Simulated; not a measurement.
# GaAsH2 (triplet): relaxing a cheap start

Where does this start of GaAsH2 (triplet) end when it is relaxed?

Program: an electronic-structure code, Gaussian basis. Level of theory: UKS PBE0/def2-TZVP. These are calculated values, not measurements.

## 1. Where the work starts

4 atoms, charge 0, spin multiplicity 3.

Atoms are counted from 1 here; the program's logs count them from 0.

Bond lengths: Ga1–As2 2.686 Å, Ga1–H4 1.931 Å, As2–H3 1.519 Å. Angles: As2–Ga1–H4 112.3°, Ga1–As2–H3 79.7°.

Geometry (Å):

```xyz
4

Ga   -0.51270   -0.94016   -0.87622
As    0.44736    0.89343    0.83518
H     1.47332    1.00121   -0.28008
H     0.73920   -2.37716   -1.18827
```

The start was built by rule and, where that kept it together, relaxed with GFN2-xTB. Sticks and bond lists go by distance. No spin-orbit coupling is included. 

## 2. Relaxation

in.yaml reads:

```yaml
crystal:
  periodic: [false, false, false]
  atoms:
    - {symbol: Ga, position_ang: [-0.512696, -0.940158, -0.876220]}
    - {symbol: As, position_ang: [0.447356, 0.893434, 0.835176]}
    - {symbol: H, position_ang: [1.473321, 1.001214, -0.280077]}
    - {symbol: H, position_ang: [0.739204, -2.377158, -1.188266]}
basis:
  gaussian: {orbitals: def2-TZVP}
magnetization: {spin_polarized: true, initial_magnetization: 2}
hamiltonian: {xc: pbe0}
relax: {f_tol: 0.004, max_steps: 80}
```

Command:

```sh
> dft run in.yaml --threads 1 --pin off --events-out ev --progress --plain --max-ram 2176MiB
```

Log:

```text
Functional definition: PBE0
  name "PBE0"
  cite "Adamo & Barone, J. Chem. Phys. 110, 6158 (1999) doi:10.1063/1.478522"
  cite "Perdew, Burke & Ernzerhof, Phys. Rev. Lett. 77, 3865 (1996) doi:10.1103/PhysRevLett.77.3865"
  parent pbe
  parameter a = 0.25
  parameter kappa = 0.804
  parameter beta = 0.06672455060314922
  exchange = (1 - a)*pbe_x(kappa = kappa, mu = beta*pi^2/3) + a*exact_x
  correlation = pbe_c(beta = beta)
777 factors; integrals over basis functions are off by at most 2.5e-4 eV
mean field evaluation 1: about -113234.5780 eV, gradient 1.4e1 eV
mean field evaluation 2: about -113234.6498 eV, gradient 1.7e1 eV
mean field evaluation 4: about -113235.4947 eV, gradient 5.9e-1 eV
mean field evaluation 8: about -113235.5127 eV, gradient 3.9e-2 eV
mean field evaluation 16: about -113235.5127 eV, gradient 1.0e-4 eV
mean field -113235.51267896 eV, -4161.3283371646 hartree, gradient 4.9e-5 eV, S^2 2.016180; 0 other end points of the search recorded, 0 dependent functions left out
the calculation of the forces begins
reference -113235.51270537 eV, -4161.3283381353 hartree; 34, 32 occupied and 74, 76 virtual orbitals, 777 factors
relax step   1: F+E_penalty+E_count = -113235.51267896 eV  Δ(F+E_penalty+E_count) = +0.000e0 eV  max|allowed force component| = 1.383e0 eV/Å  Δτ_max = 0.0000 Å  (33 SCF iters, accepted)
these checks for a lower state are left out or cut short: starts, cluster_reference, orbital_swaps, neighbouring_geometries, increment
777 factors; integrals over basis functions are off by at most 3.8e-4 eV
mean field -113235.92076486 eV, -4161.3433340449 hartree, gradient 6.3e-5 eV, S^2 2.009412; 0 other end points of the search recorded, 0 dependent functions left out
the calculation of the forces begins
reference -113235.92079176 eV, -4161.3433350335 hartree; 34, 32 occupied and 74, 76 virtual orbitals, 777 factors
relax step   2: F+E_penalty+E_count = -113235.92076486 eV  Δ(F+E_penalty+E_count) = -4.081e-1 eV  max|allowed force component| = 5.506e-1 eV/Å  Δτ_max = 0.1993 Å  (35 SCF iters, accepted)
these checks for a lower state are left out or cut short: starts, cluster_reference, orbital_swaps, neighbouring_geometries, increment
777 factors; integrals over basis functions are off by at most 3.8e-4 eV
mean field evaluation 32: about -113235.9362 eV, gradient 1.7e-5 eV
mean field -113235.93624543 eV, -4161.3439029451 hartree, gradient 2.5e-5 eV, S^2 2.008704; 0 other end points of the search recorded, 0 dependent functions left out
the calculation of the forces begins
reference -113235.93627215 eV, -4161.3439039273 hartree; 34, 32 occupied and 74, 76 virtual orbitals, 777 factors
relax step   3: F+E_penalty+E_count = -113235.93624543 eV  Δ(F+E_penalty+E_count) = -1.548e-2 eV  max|allowed force component| = 4.112e-1 eV/Å  Δτ_max = 0.1025 Å  (36 SCF iters, accepted)
these checks for a lower state are left out or cut short: starts, cluster_reference, orbital_swaps, neighbouring_geometries, increment
777 factors; integrals over basis functions are off by at most 3.2e-4 eV
mean field -113235.95398341 eV, -4161.3445548039 hartree, gradient 1.3e-5 eV, S^2 2.008473; 0 other end points of the search recorded, 0 dependent functions left out
the calculation of the forces begins
reference -113235.95401018 eV, -4161.3445557879 hartree; 34, 32 occupied and 74, 76 virtual orbitals, 777 factors
relax step   4: F+E_penalty+E_count = -113235.95398341 eV  Δ(F+E_penalty+E_count) = -1.774e-2 eV  max|allowed force component| = 1.253e-1 eV/Å  Δτ_max = 0.0629 Å  (37 SCF iters, accepted)
these checks for a lower state are left out or cut short: starts, cluster_reference, orbital_swaps, neighbouring_geometries, increment
777 factors; integrals over basis functions are off by at most 3.3e-4 eV
mean field -113235.97190099 eV, -4161.3452132629 hartree, gradient 8.1e-5 eV, S^2 2.007612; 0 other end points of the search recorded, 0 dependent functions left out
the calculation of the forces begins
reference -113235.97192785 eV, -4161.3452142501 hartree; 34, 32 occupied and 74, 76 virtual orbitals, 777 factors
relax step   5: F+E_penalty+E_count = -113235.97190099 eV  Δ(F+E_penalty+E_count) = -1.792e-2 eV  max|allowed force component| = 7.822e-2 eV/Å  Δτ_max = 0.1291 Å  (34 SCF iters, accepted)
these checks for a lower state are left out or cut short: starts, cluster_reference, orbital_swaps, neighbouring_geometries, increment
777 factors; integrals over basis functions are off by at most 3.1e-4 eV
mean field -113235.95013705 eV, -4161.3444134528 hartree, gradient 1.4e-5 eV, S^2 2.007480; 0 other end points of the search recorded, 0 dependent functions left out
the calculation of the forces begins
reference -113235.95016410 eV, -4161.3444144468 hartree; 34, 32 occupied and 74, 76 virtual orbitals, 777 factors
relax step   6: F+E_penalty+E_count = -113235.95013705 eV  Δ(F+E_penalty+E_count) = +2.176e-2 eV  max|allowed force component| = 6.563e-1 eV/Å  Δτ_max = 0.1950 Å  (42 SCF iters, rejected (line search))
these checks for a lower state are left out or cut short: starts, cluster_reference, orbital_swaps, neighbouring_geometries, increment
777 factors; integrals over basis functions are off by at most 3.3e-4 eV
mean field -113235.98207830 eV, -4161.3455872720 hartree, gradient 4.9e-5 eV, S^2 2.007007; 0 other end points of the search recorded, 0 dependent functions left out
the calculation of the forces begins
reference -113235.98210537 eV, -4161.3455882668 hartree; 34, 32 occupied and 74, 76 virtual orbitals, 777 factors
relax step   7: F+E_penalty+E_count = -113235.98207830 eV  Δ(F+E_penalty+E_count) = -1.018e-2 eV  max|allowed force component| = 6.181e-2 eV/Å  Δτ_max = 0.0975 Å  (37 SCF iters, accepted)
these checks for a lower state are left out or cut short: starts, cluster_reference, orbital_swaps, neighbouring_geometries, increment
777 factors; integrals over basis functions are off by at most 3.4e-4 eV
mean field evaluation 64: about -113235.9694 eV, gradient 2.2e-1 eV
mean field -113235.98744635 eV, -4161.3457845444 hartree, gradient 6.0e-5 eV, S^2 2.006710; 0 other end points of the search recorded, 0 dependent functions left out
the calculation of the forces begins
reference -113235.98747357 eV, -4161.3457855447 hartree; 34, 32 occupied and 74, 76 virtual orbitals, 777 factors
relax step   8: F+E_penalty+E_count = -113235.98744635 eV  Δ(F+E_penalty+E_count) = -5.368e-3 eV  max|allowed force component| = 4.851e-2 eV/Å  Δτ_max = 0.1000 Å  (36 SCF iters, accepted)
these checks for a lower state are left out or cut short: starts, cluster_reference, orbital_swaps, neighbouring_geometries, increment
777 factors; integrals over basis functions are off by at most 3.9e-4 eV
mean field -113235.98056007 eV, -4161.3455314781 hartree, gradient 3.0e-5 eV, S^2 2.006355; 0 other end points of the search recorded, 0 dependent functions left out
the calculation of the forces begins
reference -113235.98058712 eV, -4161.3455324723 hartree; 34, 32 occupied and 74, 76 virtual orbitals, 777 factors
relax step   9: F+E_penalty+E_count = -113235.98056007 eV  Δ(F+E_penalty+E_count) = +6.886e-3 eV  max|allowed force component| = 1.920e-1 eV/Å  Δτ_max = 0.0760 Å  (36 SCF iters, rejected (line search))
these checks for a lower state are left out or cut short: starts, cluster_reference, orbital_swaps, neighbouring_geometries, increment
777 factors; integrals over basis functions are off by at most 3.6e-4 eV
mean field -113235.98852005 eV, -4161.3458240021 hartree, gradient 2.4e-5 eV, S^2 2.006595; 0 other end points of the search recorded, 0 dependent functions left out
the calculation of the forces begins
reference -113235.98854721 eV, -4161.3458250003 hartree; 34, 32 occupied and 74, 76 virtual orbitals, 777 factors
relax step  10: F+E_penalty+E_count = -113235.98852005 eV  Δ(F+E_penalty+E_count) = -1.074e-3 eV  max|allowed force component| = 2.195e-2 eV/Å  Δτ_max = 0.0370 Å  (37 SCF iters, accepted)
these checks for a lower state are left out or cut short: starts, cluster_reference, orbital_swaps, neighbouring_geometries, increment
777 factors; integrals over basis functions are off by at most 3.8e-4 eV
mean field -113235.98859485 eV, -4161.3458267510 hartree, gradient 2.3e-5 eV, S^2 2.006605; 0 other end points of the search recorded, 0 dependent functions left out
the calculation of the forces begins
reference -113235.98862197 eV, -4161.3458277475 hartree; 34, 32 occupied and 74, 76 virtual orbitals, 777 factors
relax step  11: F+E_penalty+E_count = -113235.98859485 eV  Δ(F+E_penalty+E_count) = -7.480e-5 eV  max|allowed force component| = 1.760e-2 eV/Å  Δτ_max = 0.0281 Å  (38 SCF iters, accepted)
these checks for a lower state are left out or cut short: starts, cluster_reference, orbital_swaps, neighbouring_geometries, increment
777 factors; integrals over basis functions are off by at most 3.7e-4 eV
mean field evaluation 96: about -113235.9886 eV, gradient 2.4e-5 eV
mean field -113235.98861656 eV, -4161.3458275489 hartree, gradient 2.4e-5 eV, S^2 2.006569; 0 other end points of the search recorded, 0 dependent functions left out
the calculation of the forces begins
reference -113235.98864370 eV, -4161.3458285460 hartree; 34, 32 occupied and 74, 76 virtual orbitals, 777 factors
relax step  12: F+E_penalty+E_count = -113235.98861656 eV  Δ(F+E_penalty+E_count) = -2.171e-5 eV  max|allowed force component| = 1.842e-2 eV/Å  Δτ_max = 0.0106 Å  (33 SCF iters, accepted)
these checks for a lower state are left out or cut short: starts, cluster_reference, orbital_swaps, neighbouring_geometries, increment
777 factors; integrals over basis functions are off by at most 3.8e-4 eV
mean field -113235.98864320 eV, -4161.3458285276 hartree, gradient 2.0e-5 eV, S^2 2.006588; 0 other end points of the search recorded, 0 dependent functions left out
the calculation of the forces begins
reference -113235.98867032 eV, -4161.3458295246 hartree; 34, 32 occupied and 74, 76 virtual orbitals, 777 factors
relax step  13: F+E_penalty+E_count = -113235.98864320 eV  Δ(F+E_penalty+E_count) = -2.663e-5 eV  max|allowed force component| = 1.748e-3 eV/Å  Δτ_max = 0.0023 Å  (30 SCF iters, accepted)
777 factors; integrals over basis functions are off by at most 3.8e-4 eV
mean field -113235.98864320 eV, -4161.3458285276 hartree, gradient 2.0e-5 eV, S^2 2.006588; 3 other end points of the search recorded, 0 dependent functions left out
the calculation of the forces begins
reference -113235.98867032 eV, -4161.3458295246 hartree; 34, 32 occupied and 74, 76 virtual orbitals, 777 factors
Total energy: -113235.98867032 eV, -4161.3458295246 hartree
Atom 0 at    -0.400447    -1.202141    -0.498905 Å, force     0.001504    -0.001301    -0.001480 eV/Å
Atom 1 at     0.253914     0.975159     0.496849 Å, force     0.001748    -0.000220    -0.000668 eV/Å
Atom 2 at     1.649689     0.843947    -0.120230 Å, force    -0.001624     0.000399     0.000760 eV/Å
Atom 3 at     0.644029    -2.039632    -1.387100 Å, force    -0.001628     0.001122     0.001388 eV/Å
Dipole moment:    -0.017809    -0.044583    -0.018525 e Å
```

It took 52 s on 1 thread of Intel Xeon 6975P-C, shared host; peak memory 0.28 GiB.

Energy and force along the way: (the energy doesn't fall at every step)

| step | energy from step 1 (eV) | largest force component (eV/Å) |
| --- | --- | --- |
| 1 | 0.0000 | 1.3830 |
| 2 | -0.4081 | 0.5506 |
| 3 | -0.4236 | 0.4112 |
| 4 | -0.4413 | 0.1253 |
| 5 | -0.4592 | 0.0782 |
| 6 | -0.4375 | 0.6563 |
| 7 | -0.4694 | 0.0618 |
| 8 | -0.4748 | 0.0485 |
| 9 | -0.4679 | 0.1920 |
| 10 | -0.4758 | 0.0220 |
| 11 | -0.4759 | 0.0176 |
| 12 | -0.4759 | 0.0184 |
| 13 | -0.4760 | 0.0017 |

Bonds that changed most:

| bond | before (Å) | after (Å) | change (Å) |
| --- | --- | --- | --- |
| Ga1–H4 | 1.931 | 1.607 | -0.325 |
| Ga1–As2 | 2.686 | 2.482 | -0.204 |
| As2–H3 | 1.519 | 1.532 | +0.013 |

Mulliken charges at the end point, from the report:

| atom | value (e) |
| --- | --- |
| Ga1 | 0.22 |
| As2 | -0.22 |
| H3 | 0.07 |
| H4 | -0.07 |

At the end: Bond lengths: Ga1–As2 2.482 Å, Ga1–H4 1.607 Å, As2–H3 1.532 Å. Angles: As2–Ga1–H4 120.5°, Ga1–As2–H3 90.2°.

## 3. Summary of results

| quantity | value |
| --- | --- |
| steps | 13 |
| energy gained | 0.476 eV |
| shift from the start (rms) | 0.394 Å |
| total energy | -113235.9887 eV |
| dipole moment | 0.25 D |
| ⟨S²⟩ | 2.007 |

In words: The bonds of the start are those of the end. Ga1–H4 went from 1.931 to 1.607 Å. No vibrations were run, so this is a stationary point, not a proven minimum, and this spin need not be the ground state's.
